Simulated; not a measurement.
# Ni2O: what a guessed cell relaxes into, part 2 of 2

Aim: relax a trial structure of Ni2O and see where it ends.

DFT PBE, scalar-relativistic, plane waves, PAW.

**4. Final relaxation**

The end of the coarse run is made exact in the group found at a tolerance of 0.06 Å and reduced to its primitive cell.

input.yaml

```yaml
crystal:
  lattice:
    - [0.0, 2.5235840956, 2.5235840956]
    - [2.5235840956, 0.0, 2.5235840956]
    - [2.5235840956, 2.5235840956, 0.0]
  atoms:
    - { symbol: Ni, position: [0.75, 0.75, 0.75], spin: -1.18 }
    - { symbol: Ni, position: [0.25, 0.25, 0.25], spin: -1.18 }
    - { symbol: O, position: [0.0, 0.0, 0.0], spin: -0.43 }
basis:
  ecutwfc: 420
kpoints:
  mp_grid: { grid: [16, 16, 16] }
hamiltonian:
  xc: pbe
scf:
  occupations: { method: gaussian, width: 0.1 }
output:
  forces: true
  stress: true
  eigenvalues: true
  populations: true
magnetization:
  spin_polarized: true
relax:
  adjacent_minimum: "off"
  f_tol: 0.01
  max_steps: 80
  cell: { stress_tol: 0.05 }
```

On the command line:

```bash
$ dft run input.yaml --threads 1 --pin off --max-ram 2560MiB --backend cpu --events-out ev --progress --plain --runs-dir out
```

The program printed:

```text
Warning: RAYON_NUM_THREADS=1 ignored (pool sized by the plan → 1); use --threads N
Engine: dft, aarch64-unknown-linux-gnu
Pseudopotentials: kind: paw
Pseudopotential: Ni, paw, valence charge 18, recommended cutoff 420 eV (normal), Ni.paw
Pseudopotential: O, paw, valence charge 6, recommended cutoff 420 eV (normal), O.paw
Functional definition: PBE
  parameter kappa = 0.804
  parameter beta = 0.06672455060314922
  exchange = pbe_x(kappa = kappa, mu = beta*pi^2/3)
  correlation = pbe_c(beta = beta)
Crystal: 3 atoms, lattice volume = 32.143 Å³
Basis set: ecut = 420 eV, 609 PW (Γ), exchange–correlation on 48×48×48 points (8 copies of the dense FFT grid, shifted against one another)
Bands: 27, of which v1, the nominal top of the filled ones, is band 21 counted from 1 (20 counted from 0)
Symmetry: 48 space group operations
Space group: Fm-3m (ITA 225), of the structure as read, at distance tolerance 3.2e-5 Å
Magnetic group: BNS 225.116 (UNI 1618), of the structure as read, at distance tolerance 3.2e-5 Å
k-points: 145 of 4096
Non-local potential: Ni, projectors of the file, l = 0: 3, l = 1: 2, l = 2: 3, l = 3: 1
Non-local potential: O, projectors of the file, l = 0: 2, l = 1: 2, l = 2: 1
PAW form: soft (Blöchl's): semilocal exchange-correlation on the pseudo side does not see the compensation charge
PAW one-centre angular grid: Ni, 590 points (default); XC on 64 Gauss nodes
PAW one-centre angular grid: O, 110 points (default); XC on 64 Gauss nodes
Initial density: superposition of atomic densities (chi_scale 0.1, normalization cell, long waves kept (reshape's long-wave potential 0.00 eV rms))
Starting moments: Σ|m| = 2.79 μB on 3 of 3 sites
Initial wavefunctions: pseudopotential atomic-orbital guess
Functional: x = pbe(κ = 0.804, μ = 0.2195149727645171), c = pbe(β = 0.06672455060314922)
SCF iter   1: F=—  HF=-12241.342571 eV  |F-HF|=—  |Δ(HF+E_count)|=         —  Δρ=1.21e-1 (↑1.21e-1 ↓1.15e-1)  dr2=1.46e1  dr2_m=3.57e-2  M=-2.328 μB ∫|m|=2.386 μB  β_m=0.30  ethr=3.10e-3  ⟨swp⟩=4.7  Hψ=27113  notcnv=0
Mixer restart at iter 1: flushing history
preconditioner: auto → Kerker (q_TF=auto, 2.853 Å⁻¹)  [metal: Δε(μ)=0.014 eV  Ē_g=9.363 eV  σ=0.100 eV  W_gap=0.08  n_scr=14 (ndim 8)  ℏωp=33.4 eV  f_vac=0.000  D(μ)=1.08/eV (n_scr^D=8)]
spin=Collinear: Kerker preconditioning applied to the charge; magnetization (m = ρ↑ − ρ↓) channel mixes plain (no charge-response kernel on spin).
SCF iter   2: F=—  HF=-12242.064540 eV  |F-HF|=—  |Δ(HF+E_count)|=   7.22e-1  Δρ=4.99e-2 (↑4.99e-2 ↓4.80e-2)  dr2=3.41e0  dr2_m=2.00e-2  M=-2.438 μB ∫|m|=2.498 μB  β_m=0.40  ethr=3.10e-3  ⟨swp⟩=3.4  Hψ=18214  notcnv=0  defer=264
SCF iter   3: F=—  HF=-12242.822427 eV  |F-HF|=—  |Δ(HF+E_count)|=   7.58e-1  Δρ=2.53e-2 (↑2.53e-2 ↓2.42e-2)  dr2=8.21e-1  dr2_m=7.73e-3  M=-2.392 μB ∫|m|=2.494 μB  β_m=0.47  ethr=3.10e-3  ⟨swp⟩=2.1  Hψ=14702  notcnv=0  defer=290
SCF iter   4: F=—  HF=-12243.369065 eV  |F-HF|=—  |Δ(HF+E_count)|=   5.47e-1  Δρ=1.51e-2 (↑1.25e-2 ↓1.51e-2)  dr2=1.35e-1  dr2_m=9.62e-4  M=-2.376 μB ∫|m|=2.514 μB  β_m=0.73  ethr=1.95e-3  ⟨swp⟩=2.1  Hψ=11643  notcnv=0  defer=294
SCF iter   5: F=—  HF=-12243.582313 eV  |F-HF|=—  |Δ(HF+E_count)|=         —  Δρ=4.49e-3 (↑4.49e-3 ↓3.56e-3)  dr2=1.51e-2  dr2_m=8.16e-4  M=-2.373 μB ∫|m|=2.527 μB  β_m=0.73  ethr=3.21e-4  ⟨swp⟩=2.0  Hψ=15282  notcnv=0  defer=293
Mixer restart at iter 5: flushing history
SCF iter   6: F=—  HF=-12243.597517 eV  |F-HF|=—  |Δ(HF+E_count)|=   1.52e-2  Δρ=2.96e-3 (↑2.96e-3 ↓1.75e-3)  dr2=6.51e-3  dr2_m=3.96e-4  M=-2.373 μB ∫|m|=2.533 μB  β_m=0.87  ethr=3.59e-5  ⟨swp⟩=2.0  Hψ=12691  notcnv=0  defer=284
SCF iter   7: F=—  HF=-12243.597873 eV  |F-HF|=—  |Δ(HF+E_count)|=   3.55e-4  Δρ=1.37e-3 (↑1.37e-3 ↓1.02e-3)  dr2=1.09e-3  dr2_m=2.51e-5  M=-2.368 μB ∫|m|=2.533 μB  β_m=0.90  ethr=1.55e-5  ⟨swp⟩=2.0  Hψ=12786  notcnv=0  defer=283
SCF iter   8: F=—  HF=-12243.598507 eV  |F-HF|=—  |Δ(HF+E_count)|=   6.34e-4  Δρ=1.21e-3 (↑1.21e-3 ↓9.70e-4)  dr2=7.88e-4  dr2_m=9.13e-6  M=-2.373 μB ∫|m|=2.538 μB  β_m=0.74  ethr=2.59e-6  ⟨swp⟩=2.0  Hψ=14701  notcnv=0  defer=283
SCF iter   9: F=—  HF=-12243.598256 eV  |F-HF|=—  |Δ(HF+E_count)|=   2.51e-4  Δρ=7.90e-4 (↑7.90e-4 ↓3.72e-4)  dr2=3.49e-4  dr2_m=1.69e-5  M=-2.367 μB ∫|m|=2.533 μB  β_m=0.80  ethr=1.88e-6  ⟨swp⟩=2.2  Hψ=13180  notcnv=0  defer=283
SCF iter  10: F=—  HF=-12243.598215 eV  |F-HF|=—  |Δ(HF+E_count)|=   4.11e-5  Δρ=1.81e-4 (↑1.81e-4 ↓1.18e-4)  dr2=2.71e-5  dr2_m=6.70e-7  M=-2.369 μB ∫|m|=2.535 μB  β_m=0.84  ethr=8.32e-7  ⟨swp⟩=1.9  Hψ=9701  notcnv=0  defer=283
SCF iter  11: F=—  HF=-12243.598254 eV  |F-HF|=—  |Δ(HF+E_count)|=   3.90e-5  Δρ=8.50e-5 (↑8.50e-5 ↓4.40e-5)  dr2=2.69e-6  dr2_m=3.15e-7  M=-2.370 μB ∫|m|=2.535 μB  β_m=0.92  ethr=6.45e-8  ⟨swp⟩=2.0  Hψ=11338  notcnv=0  defer=283
SCF iter  12: F=—  HF=-12243.598254 eV  |F-HF|=—  |Δ(HF+E_count)|=   4.33e-7  Δρ=1.95e-5 (↑1.95e-5 ↓1.53e-5)  dr2=2.98e-7  dr2_m=3.88e-9  M=-2.370 μB ∫|m|=2.535 μB  β_m=0.92  ethr=6.40e-9  ⟨swp⟩=1.7  Hψ=9285  notcnv=0  defer=283
SCF iter  13: F=-12243.598254 eV  HF=-12243.598254 eV  |F-HF|=1.10e-8  |Δ(HF+E_count)|=   3.80e-9  Δρ=7.05e-6 (↑7.05e-6 ↓3.83e-6)  dr2=2.95e-8  dr2_m=1.95e-9  M=-2.370 μB ∫|m|=2.535 μB  ethr=2.38e-10  ⟨swp⟩=7.7  Hψ=35373  notcnv=0
SCF 1 converged in 13 iterations: F = -12243.598254 eV  dr2 = 2.95e-8
relax step   1: F+E_penalty+E_count = -12243.59825412 eV  Δ(F+E_penalty+E_count) = +0.000e0 eV  max|allowed force component| = 3.855e-18 eV/Å  Δτ_max = 0.0000 Å  P = -0.248 GPa  Ω = 32.143 Å³  (13 SCF iters, dr2 threshold 1.00e-7 eV, accepted)
Crystal: 3 atoms, lattice volume = 32.118 Å³
Initial density: handed on by an earlier stage of this run
Starting moments: Σ|m| = 2.79 μB on 3 of 3 sites; this step starts from the density that it was given
Initial wavefunctions: those handed on with the density
iter 1 solved again at ethr=2.85e-9 eV; its pass at ethr=3.10e-3 eV (dr2=1.20e-6 eV) is discarded
SCF iter   1: F=—  HF=-12243.598345 eV  |F-HF|=—  |Δ(HF+E_count)|=         —  Δρ=3.84e-5 (↑3.84e-5 ↓2.76e-5)  dr2=1.16e-6  dr2_m=7.88e-8  M=-2.370 μB ∫|m|=2.535 μB  β_m=0.65  ethr=2.85e-9  ⟨swp⟩=2.0  Hψ=34955  notcnv=0
preconditioner: auto → none  [metal: Δε(μ)=0.006 eV  Ē_g=9.800 eV  σ=0.100 eV  W_gap=0.03  n_scr=0 (ndim 8)  ℏωp=33.4 eV  f_vac=0.001  D(μ)=1.62/eV (n_scr^D=14)]
SCF iter   2: F=—  HF=-12243.598345 eV  |F-HF|=—  |Δ(HF+E_count)|=   9.18e-7  Δρ=2.93e-5 (↑2.93e-5 ↓2.88e-5)  dr2=7.21e-7  dr2_m=6.99e-9  M=-2.369 μB ∫|m|=2.535 μB  β_m=0.37  ethr=2.75e-9  ⟨swp⟩=2.0  Hψ=11446  notcnv=0
SCF iter   3: F=—  HF=-12243.598346 eV  |F-HF|=—  |Δ(HF+E_count)|=   1.98e-7  Δρ=9.59e-6 (↑9.48e-6 ↓9.59e-6)  dr2=5.90e-8  dr2_m=5.36e-9  M=-2.369 μB ∫|m|=2.535 μB  β_m=0.59  ethr=1.72e-9  ⟨swp⟩=2.0  Hψ=10366  notcnv=0
SCF iter   4: F=—  HF=-12243.598347 eV  |F-HF|=—  |Δ(HF+E_count)|=   8.98e-7  Δρ=1.14e-5 (↑1.14e-5 ↓4.81e-6)  dr2=2.92e-8  dr2_m=1.57e-8  M=-2.369 μB ∫|m|=2.535 μB  β_m=0.80  ethr=1.40e-10  ⟨swp⟩=2.0  Hψ=11619  notcnv=0
SCF iter   5: F=—  HF=-12243.598347 eV  |F-HF|=—  |Δ(HF+E_count)|=   3.30e-7  Δρ=1.10e-5 (↑3.75e-6 ↓1.10e-5)  dr2=3.14e-8  dr2_m=4.64e-9  M=-2.369 μB ∫|m|=2.535 μB  β_m=0.65  ethr=6.94e-11  ⟨swp⟩=2.0  Hψ=14004  notcnv=0
SCF iter   6: F=-12243.598347 eV  HF=-12243.598347 eV  |F-HF|=9.75e-8  |Δ(HF+E_count)|=   7.07e-8  Δρ=1.49e-5 (↑1.49e-5 ↓5.06e-6)  dr2=1.06e-7  dr2_m=1.09e-8  M=-2.369 μB ∫|m|=2.535 μB  ethr=6.94e-11  ⟨swp⟩=2.0  Hψ=22786  notcnv=0
SCF 2 converged in 6 iterations: F = -12243.598347 eV  dr2 = 1.06e-7
relax step   2: F+E_penalty+E_count = -12243.59834684 eV  Δ(F+E_penalty+E_count) = -9.272e-5 eV  max|allowed force component| = 4.318e-17 eV/Å  Δτ_max = 0.0000 Å  P = -0.132 GPa  Ω = 32.118 Å³  energy of the carried Pulay correction = +6.389e-5 eV  (6 SCF iters, dr2 threshold 1.53e-7 eV, accepted)
Crystal: 3 atoms, lattice volume = 32.091 Å³
iter 1 solved again at ethr=4.20e-9 eV; its pass at ethr=3.10e-3 eV (dr2=1.77e-6 eV) is discarded
SCF iter   1: F=—  HF=-12243.598428 eV  |F-HF|=—  |Δ(HF+E_count)|=         —  Δρ=4.12e-5 (↑4.12e-5 ↓3.23e-5)  dr2=1.78e-6  dr2_m=6.88e-8  M=-2.369 μB ∫|m|=2.534 μB  β_m=0.65  ethr=4.20e-9  ⟨swp⟩=2.0  Hψ=34949  notcnv=0
preconditioner: auto → none  [metal: Δε(μ)=0.005 eV  Ē_g=9.806 eV  σ=0.100 eV  W_gap=0.03  n_scr=0 (ndim 8)  ℏωp=33.4 eV  f_vac=0.001  D(μ)=1.61/eV (n_scr^D=14)]
SCF iter   2: F=—  HF=-12243.598429 eV  |F-HF|=—  |Δ(HF+E_count)|=   1.18e-6  Δρ=3.58e-5 (↑3.46e-5 ↓3.58e-5)  dr2=1.04e-6  dr2_m=1.02e-8  M=-2.369 μB ∫|m|=2.534 μB  β_m=0.37  ethr=4.20e-9  ⟨swp⟩=2.0  Hψ=11520  notcnv=0
SCF iter   3: F=—  HF=-12243.598430 eV  |F-HF|=—  |Δ(HF+E_count)|=   1.60e-7  Δρ=1.14e-5 (↑1.10e-5 ↓1.14e-5)  dr2=7.43e-8  dr2_m=7.61e-9  M=-2.369 μB ∫|m|=2.534 μB  β_m=0.60  ethr=2.47e-9  ⟨swp⟩=2.0  Hψ=10521  notcnv=0
SCF iter   4: F=—  HF=-12243.598431 eV  |F-HF|=—  |Δ(HF+E_count)|=   1.21e-6  Δρ=1.16e-5 (↑1.16e-5 ↓7.97e-6)  dr2=1.95e-8  dr2_m=2.51e-8  M=-2.369 μB ∫|m|=2.534 μB  β_m=0.80  ethr=1.77e-10  ⟨swp⟩=2.0  Hψ=12635  notcnv=0
SCF iter   5: F=—  HF=-12243.598431 eV  |F-HF|=—  |Δ(HF+E_count)|=   4.92e-7  Δρ=2.09e-5 (↑2.09e-5 ↓8.92e-6)  dr2=1.66e-7  dr2_m=1.23e-8  M=-2.369 μB ∫|m|=2.534 μB  β_m=0.69  ethr=4.64e-11  ⟨swp⟩=2.1  Hψ=11476  notcnv=0  recentre
SCF iter   6: F=—  HF=-12243.598431 eV  |F-HF|=—  |Δ(HF+E_count)|=   1.96e-7  Δρ=1.77e-5 (↑1.77e-5 ↓8.91e-6)  dr2=1.39e-7  dr2_m=8.61e-9  M=-2.368 μB ∫|m|=2.534 μB  β_m=0.60  ethr=4.64e-11  ⟨swp⟩=3.0  Hψ=16407  notcnv=0
SCF iter   7: F=—  HF=-12243.598431 eV  |F-HF|=—  |Δ(HF+E_count)|=   2.09e-7  Δρ=7.25e-6 (↑7.25e-6 ↓3.70e-6)  dr2=2.35e-8  dr2_m=1.44e-9  M=-2.368 μB ∫|m|=2.534 μB  β_m=0.80  ethr=4.64e-11  ⟨swp⟩=2.0  Hψ=14004  notcnv=0
SCF iter   8: F=-12243.598431 eV  HF=-12243.598431 eV  |F-HF|=9.52e-9  |Δ(HF+E_count)|=   4.43e-8  Δρ=5.68e-6 (↑5.68e-6 ↓1.70e-6)  dr2=1.12e-8  dr2_m=1.44e-9  M=-2.368 μB ∫|m|=2.534 μB  ethr=4.64e-11  ⟨swp⟩=2.9  Hψ=27729  notcnv=0
SCF 3 converged in 8 iterations: F = -12243.598431 eV  dr2 = 1.12e-8
relax step   3: F+E_penalty+E_count = -12243.59843138 eV  Δ(F+E_penalty+E_count) = -8.454e-5 eV  max|allowed force component| = 7.170e-17 eV/Å  Δτ_max = 0.0000 Å  P = -0.005 GPa  Ω = 32.091 Å³  energy of the carried Pulay correction = +1.365e-4 eV  (8 SCF iters, dr2 threshold 4.34e-8 eV, accepted)
Initial wavefunctions: pseudopotential atomic-orbital guess (no wavefunctions were taken with the density)
iter 1 solved again at ethr=4.66e-9 eV; its pass at ethr=3.10e-3 eV (dr2=1.96e-6 eV) is discarded
SCF iter   1: F=—  HF=-12243.598310 eV  |F-HF|=—  |Δ(HF+E_count)|=         —  Δρ=8.59e-6 (↑8.59e-6 ↓6.29e-6)  dr2=3.19e-8  dr2_m=1.72e-9  M=-2.368 μB ∫|m|=2.534 μB  β_m=0.65  ethr=4.66e-9  ⟨swp⟩=4.0  Hψ=54539  notcnv=0
preconditioner: auto → none  [metal: Δε(μ)=0.004 eV  Ē_g=9.807 eV  σ=0.100 eV  W_gap=0.02  n_scr=0 (ndim 8)  ℏωp=33.4 eV  f_vac=0.001  D(μ)=1.61/eV (n_scr^D=14)]
SCF iter   2: F=—  HF=-12243.598310 eV  |F-HF|=—  |Δ(HF+E_count)|=   2.52e-8  Δρ=5.21e-6 (↑5.21e-6 ↓5.02e-6)  dr2=2.58e-8  dr2_m=2.31e-10  M=-2.368 μB ∫|m|=2.534 μB  β_m=0.40  ethr=7.60e-11  ⟨swp⟩=2.0  Hψ=11881  notcnv=0
SCF iter   3: F=—  HF=-12243.598310 eV  |F-HF|=—  |Δ(HF+E_count)|=   8.51e-9  Δρ=1.98e-6 (↑1.98e-6 ↓1.59e-6)  dr2=1.43e-9  dr2_m=1.49e-10  M=-2.368 μB ∫|m|=2.534 μB  β_m=0.58  ethr=6.15e-11  ⟨swp⟩=2.0  Hψ=10479  notcnv=0
SCF iter   4: F=—  HF=-12243.598310 eV  |F-HF|=—  |Δ(HF+E_count)|=   6.27e-9  Δρ=1.11e-6 (↑1.11e-6 ↓8.13e-7)  dr2=6.22e-10  dr2_m=2.93e-11  M=-2.368 μB ∫|m|=2.534 μB  β_m=0.49  ethr=3.40e-12  ⟨swp⟩=2.0  Hψ=11603  notcnv=0
SCF iter   5: F=—  HF=-12243.598310 eV  |F-HF|=—  |Δ(HF+E_count)|=  7.64e-11  Δρ=4.32e-7 (↑4.32e-7 ↓2.53e-7)  dr2=8.76e-11  dr2_m=1.47e-11  M=-2.368 μB ∫|m|=2.534 μB  β_m=0.69  ethr=1.48e-12  ⟨swp⟩=2.0  Hψ=10438  notcnv=0
SCF iter   6: F=—  HF=-12243.598310 eV  |F-HF|=—  |Δ(HF+E_count)|=  4.86e-10  Δρ=2.47e-7 (↑2.47e-7 ↓1.11e-7)  dr2=8.34e-12  dr2_m=8.29e-12  M=-2.368 μB ∫|m|=2.534 μB  β_m=0.84  ethr=1.00e-12  ⟨swp⟩=2.0  Hψ=9637  notcnv=0
SCF iter   7: F=—  HF=-12243.598310 eV  |F-HF|=—  |Δ(HF+E_count)|=  4.73e-11  Δρ=1.68e-7 (↑1.68e-7 ↓2.79e-8)  dr2=5.81e-12  dr2_m=2.31e-12  M=-2.368 μB ∫|m|=2.534 μB  β_m=0.92  ethr=1.00e-12  ⟨swp⟩=1.0  Hψ=7830  notcnv=0
SCF iter   8: F=-12243.598310 eV  HF=-12243.598310 eV  |F-HF|=3.64e-12  |Δ(HF+E_count)|=  1.46e-11  Δρ=9.15e-8 (↑9.15e-8 ↓1.68e-8)  dr2=2.58e-12  dr2_m=4.71e-13  M=-2.368 μB ∫|m|=2.534 μB  ethr=1.00e-12  ⟨swp⟩=4.0  Hψ=32982  notcnv=0
SCF 4 converged in 8 iterations: F = -12243.598310 eV  dr2 = 2.58e-12
relax step   4: F+E_penalty+E_count = -12243.59830984 eV  Δ(F+E_penalty+E_count) = +1.215e-4 eV  max|allowed force component| = 8.057e-17 eV/Å  Δτ_max = 0.0000 Å  P = -0.009 GPa  Ω = 32.091 Å³  stress off target by 8.95e-3 GPa  SCF on the basis re-selected at this cell (its energy is not comparable with the rows above)  (8 SCF iters)
basis re-selected at this cell: Δ(F+E_penalty+E_count) = +1.215e-4 eV, ΔP = -0.004 GPa vs the last step (what re-selecting the basis moved, of the pressure what is left beyond the Pulay correction that the steps carried, after the strain that the cell walked since its last selection, with what the two solves' SCF thresholds leave and, on support functions, any second-order correction that the steps lacked; it is no measure of the basis error at this ecutwfc). This SCF's stress stands 8.95e-3 GPa from its target on what of the cell is left free (relax.cell.stress_tol is 5.00e-2 GPa) and its largest allowed force component is 8.06e-17 eV/Å (relax.f_tol is 1.00e-2 eV/Å): within both
SCF converged after 8 iterations
Magnetization: -2.3685 μB (19.8158 up, 22.1842 down)
Absolute magnetization: 2.5353 μB (∫|ρ↑−ρ↓|, with the PAW one-centre terms)
Spin contamination: 0.0166 ħ² per cell (⟨S²⟩ above its minimum at these occupations)
Per-site moments (μB) at R_I (Å): [(-1.037904145695179, 0.9010277230687902), (-1.0379041456951792, 0.9010277230687904), (-0.3556610015643225, 0.9010277230687902)]
Free energy (F): -12243.598310 eV
Harris-Foulkes:  -12243.598310 eV  (|F-HF|=3.64e-12)
Internal energy: -12243.590256 eV  (E = F + TS)
E sigma→0 (E₀):  -12243.594283 eV
Entropy (-TS):   -0.008054 eV (-2.685 meV/atom)
Fermi energy:    14.414058 eV
--- Per-component energies (eV) ---
  E_band       = -674.797003
  E_kinetic    = 736.678335
  E_local      = -8012.054867  (includes V_loc(G=0)·N_el)
  E_nonlocal   = 1341.983404
  E_hartree    = 3340.301598
  E_xc         = -238.651368
  E_vxc        = -306.578536  (∫ρ·V_xc dr)
  E_paw        = -3433.517382  (= ΣΔE_a)
  E_vpaw       = -1115.431709  (= ΣTr[D̂ρ^β])
  E_aug_tail   = 0.003341  (compensation charges beyond the density's cutoff)
  E_ewald      = -5978.333316
  E_smearing   = -0.008054  (= −TS)
  E_closure    = 0.000000  (closes the sum)
  Σ components = -12243.598310   (vs F -12243.598310, Δ=0.00e0)
--- Forces (eV/Å), atoms counted from 1 ---
  atom   1  Ni     0.00000000     0.00000000     0.00000000
  atom   2  Ni    -0.00000000    -0.00000000    -0.00000000
  atom   3  O     -0.00000000    -0.00000000     0.00000000
  max |Σ_I F_I| component: 9.25e-18 eV/Å
--- Stress (GPa, compression-positive) ---
       -0.008946      -0.000000      -0.000000
       -0.000000      -0.008946      -0.000000
       -0.000000      -0.000000      -0.008946
  P = ⅓ Tr σ = -0.0089 GPa (-0.089 kbar)
--- Band table (eV; the first three rows and the last of 290) ---
  k-point 0 ↑: bands = ["-87.9793", "-87.9498", "-48.4577", "-48.4577", "-48.4577", "-48.3725", "-48.3725", "-48.3725", "-5.4205", "8.4123", "8.4123", "8.4123", "10.9349", "11.7774", "11.7774", "14.2866", "14.2866", "14.2866", "14.7553", "14.7553", "14.7553", "15.0547", "15.0547", "22.4365", "22.4365", "22.4365", "29.0605"]
  k-point 1 ↑: bands = ["-87.9790", "-87.9501", "-48.4570", "-48.4569", "-48.4569", "-48.3735", "-48.3734", "-48.3734", "-5.4062", "8.2843", "8.4231", "8.4231", "11.1409", "11.7971", "11.7971", "14.1712", "14.2446", "14.2446", "14.7745", "14.7745", "14.8063", "15.0043", "15.0043", "22.1667", "22.5219", "22.5219", "28.8123"]
  k-point 2 ↑: bands = ["-87.9781", "-87.9509", "-48.4549", "-48.4546", "-48.4546", "-48.3762", "-48.3759", "-48.3759", "-5.3651", "7.9976", "8.4540", "8.4540", "11.6547", "11.8566", "11.8566", "13.9269", "14.1371", "14.1371", "14.7810", "14.7810", "14.8647", "14.8987", "14.8987", "21.4964", "22.7552", "22.7552", "28.3515"]
  k-point 144 ↓: bands = ["-89.2403", "-89.2403", "-49.7142", "-49.7134", "-49.6585", "-49.6585", "-49.6045", "-49.6043", "-5.5090", "7.3536", "7.3536", "8.2931", "11.0477", "11.3838", "11.3838", "12.4576", "12.4585", "12.4585", "12.9431", "13.0000", "13.5415", "13.5415", "18.6408", "19.8087", "19.8335", "19.8335", "27.7296"]
--- Relaxed structure (3 steps of the walk, 3 accepted, 1 SCFs on fresh bases) ---
  F+E_penalty+E_count = -12243.59830984 eV   max|allowed force component| = 8.057e-17 eV/Å   (the final SCF, on the basis selected at the relaxed cell)
  cell:  # Å, volume = 32.0908 Å³
    - [6.687675793175461e-35, 2.5222235076900934, 2.5222235076900934]
    - [2.5222235076900934, 1.6559959106910668e-34, 2.5222235076900934]
    - [2.5222235076900934, 2.5222235076900934, 4.4584505287836414e-35]
  atoms:
    - { symbol: Ni, position: [0.7499999999999998, 0.7499999999999998, 0.7499999999999998] }
    - { symbol: Ni, position: [0.24999999999999997, 0.24999999999999997, 0.24999999999999997] }
    - { symbol: O, position: [2.4379121036480675e-35, -2.6499044604870304e-35, -2.3319159252285863e-35] }
--- Löwdin populations: 3 sites ---
  site symbol       q [e]    m [muB]
     0     Ni     17.3970    -1.0038
     1     Ni     17.3970    -1.0038
     2      O      6.8653    -0.4156
  spilling = 0.008112 (of n_electrons = 42.000000)
```

Run time: 52 s. Hardware: 1 thread of Arm Neoverse V2, shared host; peak memory 0.48 GiB.

Relaxation path:

| step | energy from step 1 (eV/cell) | largest force component (eV/Å) | pressure (GPa) | volume (Å³) |
| --- | --- | --- | --- | --- |
| 1 | 0.0000 | 0.0000 | -0.25 | 32.14 |
| 2 | -0.0001 | 0.0000 | -0.13 | 32.12 |
| 3 | -0.0002 | 0.0000 | 0.00 | 32.09 |
| 4 | -0.0001 | 0.0000 | -0.01 | 32.09 |

Step 1 is the start. Step 4 repeats the geometry before it on a plane-wave basis chosen anew for that cell, so its energy need not be comparable with the rows above.

Lengths and angles in the start's conventional setting:

|  | before | after | change |
| --- | --- | --- | --- |
| a (Å) | 5.047 | 5.044 | -0.1 % |
| b (Å) | 5.047 | 5.044 | -0.1 % |
| c (Å) | 5.047 | 5.044 | -0.1 % |
| volume (Å³/atom) | 10.71 | 10.70 | -0.2 % |
| shortest distance (Å) | 2.185 | 2.184 | -0.1 % |
| space group (0.01 Å) | Fm-3m | Fm-3m | same |

The run keeps the 48 symmetry operations of the start, so it could not have lowered the symmetry.

By site:

```csv
atom,moment in the atom's sphere (μB),Löwdin electrons
Ni1,-1.04,17.40
Ni2,-1.04,17.40
O3,-0.36,6.87
```

The Löwdin counts miss 0.34 of the 42 electrons, which the atomic orbitals do not span, so they are no charges.

**5. Outcome**

The summary covers parts 1 to 2. Changes of volume or cell count from the first structure of part 1.

```
                                                              quantity                                                                      value
                                symmetry at the end (tolerance 0.05 Å)                                                space group Fm-3m (No. 225)
                                                     conventional cell  a = 5.044 Å, b = 5.044 Å, c = 5.044 Å, α = 90.00°, β = 90.00°, γ = 90.00°
                                                                volume                                                              10.70 Å³/atom
energy over the elements (uncorrected; H, N, O, F and Cl as molecules)                                                              +0.27 eV/atom
                                                       gap on the mesh                                                               none (metal)
                                                          total moment                                                              -2.37 μB/cell
```

**Reading.** The space group Fm-3m (No. 225) is kept, and the volume per atom grows by 23.1 % from the first guess. The formation energy is positive, so the separate elements lie lower. No finished test with a distortion of lower symmetry is shown, so the end may be a saddle point. Other magnetic orders were not searched.
